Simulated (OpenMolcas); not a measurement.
# Cm⁴⁺ among point charges: CASSCF levels and susceptibility

Aim: the splitting of the states of Cm⁴⁺ in the field of 6 point charges, its lowest levels with spin-orbit coupling and its magnetic susceptibility.

Method: state-averaged CASSCF, spin-orbit coupling by RASSI with atomic mean-field integrals. Code: OpenMolcas 26.06.

## Step 1: Starting point

| Property | Result |
| --- | --- |
| Species | Cm⁴⁺ (curium, Z = 96, 92 electrons) |
| Basis | ANO-RCC-VTZP [9s8p6d4f2g1h], 120 functions |
| Scalar Hamiltonian | DKH2, point nucleus |
| Inactive shells | 1s 2s 2p 3s 3p 3d 4s 4p 4d 4f 5s 5p 5d 6s 6p |
| Active space | 6 electrons in 7 orbitals (5f) |
| Some configurations of this space | 5f6 |
| Orbitals | optimised for the highest spin of each parity, averaged over all roots |

Outer shells as boxes (Hund's rule):

5f6
```
5f [↑ ][↑ ][↑ ][↑ ][↑ ][↑ ][  ]
```

The ion sits among 6 point charges of -1.5 e arranged as an octahedron (Oh), 2.24 Å from the ion.

The work runs as a chain of OpenMolcas steps in one folder; each step below is one input file. Labels, J, g values, rates, χT and fits are worked out afterwards by a script from the matrices that RASSI stores. The input lists half of the charges; inversion (Group=XYZ) makes the rest.

## Step 2: GATEWAY and SEWARD: basis and integrals

File a.inp:

```
&GATEWAY
Coord
1

Cm 0.0 0.0 0.0
Basis=ANO-RCC-VTZP
Group=XYZ
NoMove
AngMom=0.0 0.0 0.0
AMFI
XField
3 Angstrom 0
2.240000 0.000000 0.000000 -1.500000
0.000000 2.240000 0.000000 -1.500000
0.000000 0.000000 2.240000 -1.500000
&SEWARD
```

Log:

```text
Basis set label: CM.ANO-RCC...9S8P6D4F2G1H.

      Electronic valence basis set:
      ------------------
      Associated Effective Charge  96.000000 au
      Associated Actual Charge     96.000000 au
      Nuclear Model: Point charge

      Shell  nPrim  nBasis  Cartesian Spherical Contaminant
         s      26       9        X
         p      23       8        X
         d      17       6                 X
         f      13       4                 X
         g       5       2                 X
         h       3       1                 X
                  Relativistic Douglas-Kroll-Hess integrals:
                    - DKH order of Hamiltonian: 2
                    - DKH order of Properties : 0
                  Atomic mean-field integrals
```

## Step 3: Reference wave functions, septets of even parity, 7 roots

File a.inp:

```
&RASSCF
FileOrb=start.orb
Symmetry=1
Spin=7
nActEl=6 0 0
Inactive=21 22
Ras2=0 7
CIRoot=7 7 1
SDav=7
CIMx=300
Iter=120 100
PrWF=0.3
OrbListing=Nothing
MaxOrb=0
>>> COPY $Project.JobIph JOB001
```

start.orb holds the contracted functions of the basis, ordered by shell, or the orbitals of the step before.

Log, shortened:

```text
[...]
      Number of active orbitals                  7
[...]
      Spin quantum number                      3.0
[...]
      Active orbitals                            0   7
[...]
      Number of CSFs                             7
      Number of root(s) required                 7
[...]
      Convergence after 11 iterations
[...]
      Natural orbitals and occupation numbers for root  1
      sym 2:   1.000000   1.000000   1.000000   0.000000   1.000000   1.000000   1.000000
      Natural orbitals and occupation numbers for root  2
      sym 2:   1.000000   1.000000  -0.000000   1.000000   1.000000   1.000000   1.000000
      Natural orbitals and occupation numbers for root  3
      sym 2:   0.000000   1.000000   1.000000   1.000000   1.000000   1.000000   1.000000
::    RASSCF root number  1 Total energy: -31197.02263431
::    RASSCF root number  2 Total energy: -31197.02263431
::    RASSCF root number  3 Total energy: -31197.02263431
::    RASSCF root number  4 Total energy: -31197.01898388
::    RASSCF root number  5 Total energy: -31197.01898388
::    RASSCF root number  6 Total energy: -31197.01898388
::    RASSCF root number  7 Total energy: -31197.01573688
```

## Step 4: Reference wave functions, quintets of even parity, 140 roots

File a.inp:

```
&RASSCF
FileOrb=start.orb
Symmetry=1
Spin=5
nActEl=6 0 0
Inactive=21 22
Ras2=0 7
CIRoot=140 140 1
SDav=140
CIMx=300
Iter=120 100
PrWF=0.3
OrbListing=Nothing
MaxOrb=0
CIOnly
>>> COPY $Project.JobIph JOB002
```

Log, shortened:

```text
[...]
      Number of active orbitals                  7
[...]
      Spin quantum number                      2.0
[...]
      Active orbitals                            0   7
[...]
      Number of CSFs                           140
      Number of root(s) required               140
[...]
      Natural orbitals and occupation numbers for root  1
      sym 2:   0.735937   0.924744   0.896948   0.735919   0.922547   0.861465   0.922441
      Natural orbitals and occupation numbers for root  2
      sym 2:   0.896606   0.925416   0.735922   0.861340   0.736104   0.921801   0.922812
      Natural orbitals and occupation numbers for root  3
      sym 2:   0.736105   0.925359   0.735905   0.896638   0.922803   0.921839   0.861350
::    RASSCF root number  1 Total energy: -31196.92906293
::    RASSCF root number  2 Total energy: -31196.92906293
::    RASSCF root number  3 Total energy: -31196.92906293
[...]
::    RASSCF root number 27 Total energy: -31196.91197287
::    RASSCF root number 28 Total energy: -31196.91197287
::    RASSCF root number 29 Total energy: -31196.91010240
::    RASSCF root number 30 Total energy: -31196.91010240
```

CIOnly: the orbitals of an earlier block are kept, and only the CI is solved.

## Step 5: Reference wave functions, triplets of even parity, 162 roots

File a.inp:

```
&RASSCF
FileOrb=start.orb
Symmetry=1
Spin=3
nActEl=6 0 0
Inactive=21 22
Ras2=0 7
CIRoot=162 162 1
SDav=588
CIMx=300
Iter=120 100
PrWF=0.3
OrbListing=Nothing
MaxOrb=0
CIOnly
>>> COPY $Project.JobIph JOB003
```

Log, shortened:

```text
[...]
      Number of active orbitals                  7
[...]
      Spin quantum number                      1.0
[...]
      Active orbitals                            0   7
[...]
      Number of CSFs                           588
      Number of root(s) required               162
[...]
      Natural orbitals and occupation numbers for root  1
      sym 2:   0.764268   0.784149   0.804337   0.844741   0.933107   0.928484   0.940913
      Natural orbitals and occupation numbers for root  2
      sym 2:   0.764264   0.844733   0.784146   0.804354   0.940918   0.928478   0.933107
      Natural orbitals and occupation numbers for root  3
      sym 2:   0.771095   0.837927   0.771062   0.817729   0.928492   0.945209   0.928486
::    RASSCF root number  1 Total energy: -31196.85163756
::    RASSCF root number  2 Total energy: -31196.85163756
::    RASSCF root number  3 Total energy: -31196.85163756
[...]
::    RASSCF root number 27 Total energy: -31196.84760410
::    RASSCF root number 28 Total energy: -31196.84728444
::    RASSCF root number 29 Total energy: -31196.84728444
::    RASSCF root number 30 Total energy: -31196.84728444
```

CIOnly: the orbitals of an earlier block are kept, and only the CI is solved.

## Step 6: CASSCF: singlets of even parity, 162 roots

File a.inp:

```
&RASSCF
FileOrb=start.orb
Symmetry=1
Spin=1
nActEl=6 0 0
Inactive=21 22
Ras2=0 7
CIRoot=162 162 1
SDav=490
CIMx=300
Iter=120 100
PrWF=0.3
OrbListing=Nothing
MaxOrb=0
CIOnly
>>> COPY $Project.JobIph JOB004
```

Log, shortened:

```text
[...]
      Number of active orbitals                  7
[...]
      Spin quantum number                      0.0
[...]
      Active orbitals                            0   7
[...]
      Number of CSFs                           490
      Number of root(s) required               162
[...]
      Natural orbitals and occupation numbers for root  1
      sym 2:   0.575931   0.896343   0.575929   0.575930   1.125289   1.125289   1.125289
      Natural orbitals and occupation numbers for root  2
      sym 2:   0.009281   0.952584   0.885496   0.889290   1.107962   1.047398   1.107988
      Natural orbitals and occupation numbers for root  3
      sym 2:   0.864527   0.953781   0.887670   0.031089   1.107675   1.107807   1.047451
::    RASSCF root number  1 Total energy: -31196.81885484
::    RASSCF root number  2 Total energy: -31196.81883702
::    RASSCF root number  3 Total energy: -31196.81883702
[...]
::    RASSCF root number 27 Total energy: -31196.81254950
::    RASSCF root number 28 Total energy: -31196.81254950
::    RASSCF root number 29 Total energy: -31196.81254950
::    RASSCF root number 30 Total energy: -31196.81208307
```

CIOnly: the orbitals of an earlier block are kept, and only the CI is solved.

## Step 7: RASSI: spin-orbit coupling between the states

File a.inp:

```
&RASSI
NrOfJobIphs=3 7 89 73
1 2 3 4 5 6 7
1 2 3 4 5 6 7 8 9 10 11 12 13 14 15 16 17 18 19 20 21 22 23 24 25 26 27
28 29 30 31 32 33 34 35 36 37 38 39 40 41 42 43 44 45 46 47 48 49 50 51
52 53 54 55 56 57 58 59 60 61 62 63 64 65 66 67 68 69 70 71 72 73 74 75
76 77 78 79 80 81 82 83 84 85 86 87 88 89
1 2 3 4 5 6 7 8 9 10 11 12 13 14 15 16 17 18 19 20 21 22 23 24 25 26 27
28 29 30 31 32 33 34 35 36 37 38 39 40 41 42 43 44 45 46 47 48 49 50 51
52 53 54 55 56 57 58 59 60 61 62 63 64 65 66 67 68 69 70 71 72 73
IphNames
JOB001
JOB002
JOB003
EJob
SpinOrbit
DIPRint=1.0
SOCoupling=1000.0
Subsets=2
Property=9
'ANGMOM' 1 'ANGMOM' 2 'ANGMOM' 3 'MLTPL  1' 1 'MLTPL  1' 2 'MLTPL  1' 3
'AMFI' 1 'AMFI' 2 'AMFI' 3
SOProperty=3
'ANGMOM' 1 'ANGMOM' 2 'ANGMOM' 3
```

Log, shortened:

```text
SPIN-FREE ENERGIES:
  (Shifted by EMIN (a.u.) =     -31197.0226343139)
 SF State       Relative EMIN(au)   Rel lowest level(eV)    D:o, cm**(-1)      L_eff
     1             0.0000000000        0.0000000000              0.0000         3.0
     2             0.0000000000        0.0000000000              0.0000         3.0
     3             0.0000000000        0.0000000000              0.0000         3.0
     4             0.0036504290        0.0993332326            801.1766         3.0
     5             0.0036504290        0.0993332326            801.1766         3.0
     6             0.0036504290        0.0993332326            801.1766         3.0
     7             0.0068974364        0.1876888064           1513.8123         3.0
     8             0.0935713792        2.5462069417          20536.5440         2.0
     9             0.0935713792        2.5462069417          20536.5440         2.0
    10             0.0935713792        2.5462069417          20536.5440         2.0
[...]
Eigenvalues of complex Hamiltonian:
   -----------------------------------
  (Shifted by EMIN (a.u.) =     -31197.0226343139)
 SO State       Relative EMIN(au)   Rel lowest level(eV)    D:o, cm**(-1)     J-value
     1            -0.0701001473        0.0000000000              0.0000         0.0
     2            -0.0580486779        0.3279371881           2644.9918         0.6
     3            -0.0580486779        0.3279371877           2644.9918         0.6
     4            -0.0580486779        0.3279371882           2644.9918         1.0
     5            -0.0432791161        0.7298374387           5886.5359         1.1
     6            -0.0432791161        0.7298374380           5886.5359         1.9
     7            -0.0421413122        0.7607986585           6136.2550         1.8
     8            -0.0421413122        0.7607986583           6136.2550         1.8
     9            -0.0421413123        0.7607986573           6136.2550         1.0
    10            -0.0294488323        1.1061786318           8921.9324         2.0
    11            -0.0294488323        1.1061786318           8921.9324         2.0
[...]
```

These steps: 2.1 min of run time, 1 thread, shared host.

States without spin-orbit coupling:

```tsv
state	degeneracy	E (cm-1)	free-ion L (%)
7T1	3	0	F (100)
7T2	3	801	F (100)
7A2	1	1514	F (100)
5T2	3	20537	D (99)
5E	2	20881	D (99)
5T2	3	22429	L (99)
5E	2	22514	L (99)
5T1	3	22750	L (98)
5T2	3	23084	L (96)
5A1	1	23727	L (51)
5T1	3	23752	L (72)
5E	2	23757	L (83)
5A1	1	24186	G (51)
5T1	3	24224	G (71)
5E	2	24287	G (82)
5T2	3	24698	G (95)
5T1	3	27046	H (100)
5T2	3	27380	H (99)
5E	2	28091	H (99)
5T1	3	28218	H (99)
5A2	1	30997	I (97)
5T2	3	31081	I (98)
5E	2	31136	I (99)
5A2	1	31295	F (96)
```

With spin-orbit coupling:

```csv
E (cm-1),Degeneracy,Label,2S+1,J,abs mJ (%)
0.0,1,A1,7,0.06,0 (100)
2645,3,T1,7,1.02,1 (67)
5887,2,E,7,2.02,2 (50)
6136,3,T2,7,2.02,1 (66)
8922,3,T1,7,3.03,3 (41)
8928,3,T2,7,3.05,1 (40)
9213,1,A2,7,3.03,2 (100)
11125,3,T2,7,3.99,3 (57)
11551,2,E,7,4.02,2 (50)
11626,3,T1,7,4.04,1 (57)
11705,1,A1,7,4.06,0 (57)
13319,3,T1,7,5.00,3 (58)
13376,2,E,7,5.01,2 (49)
13473,3,T2,7,5.10,2 (33)
13793,3,T1,7,5.02,5 (34)
15045,2,E,7,5.97,0 (42)
15052,3,T2,7,5.97,1 (52)
15107,1,A2,7,5.98,2 (68)
15407,3,T2,7,5.90,5 (39)
15519,3,T1,7,5.93,4 (31)
15658,1,A1,7,5.95,4 (85)
18486,1,A1,7,0.16,0 (99)
22338,3,T1,5,1.04,1 (66)
28121,3,T2,5,4.53,1 (33)
```

The table of states holds 24 of 69 computed; the rest, higher up, is left out.

Powder χT (cm³ K/mol): 0.00 at 2 K, 0.00 at 5 K, 0.01 at 10 K, 0.01 at 20 K, 0.03 at 50 K, 0.06 at 100 K, 0.09 at 150 K, 0.12 at 200 K, 0.15 at 250 K, 0.18 at 300 K.

Orbitals of the lowest block (energies include the constant potential of the surroundings):

```tsv
shell	space	energy (hartree)	mean occupation	⟨r²⟩ (bohr²)
1s	inactive	-4725.3328	2.000	0.000203
2s	inactive	-906.0153	2.000	0.00336
2p	inactive	-749.4419	6.000	0.00305
3s	inactive	-234.9287	2.000	0.0219
3p	inactive	-191.1418	6.000	0.0237
3d	inactive	-152.1032	10.000	0.0201
4s	inactive	-62.7604	2.000	0.101
4p	inactive	-48.1848	6.000	0.117
4d	inactive	-33.2170	10.000	0.128
4f	inactive	-18.0688	14.000	0.125
5s	inactive	-14.3943	2.000	0.427
5p	inactive	-9.6663	6.000	0.536
5d	inactive	-4.4442	10.000	0.737
5f	RAS2		6.000	1.49
6s	inactive	-1.7496	2.000	2.03
6p	inactive	-0.4394	6.000	2.88
```

## Step 8: Summary of results

| quantity | value |
| --- | --- |
| method | CASSCF |
| spin-free ground state | 7T1, 3-fold in its orbital part |
| first state of the same spin within the active space | 7T2 at 801 cm⁻¹ |
| lowest level | 1-fold A1 |
| next level | 2645.0 cm⁻¹ |
| χT at 300 K | 0.18 cm³ K/mol |
| effective moment at 300 K | 1.20 μB |

What this shows: The spin-free ground state (7T1) comes to 100 % from free-ion F terms and keeps the highest spin of the shell. The quintets, triplets, singlets rest on orbitals optimised for another spin in at least one step, which raises them against the optimised states. Not all states of the active space went into the spin-orbit step. High states of lower spin are left out of the spin-orbit mixing, so the order of close 5f levels may be wrong. This is an electrostatic model: the charges have no orbitals.

Cost: the OpenMolcas run behind this took 2.1 min (wall time) on one thread (processor not recorded).
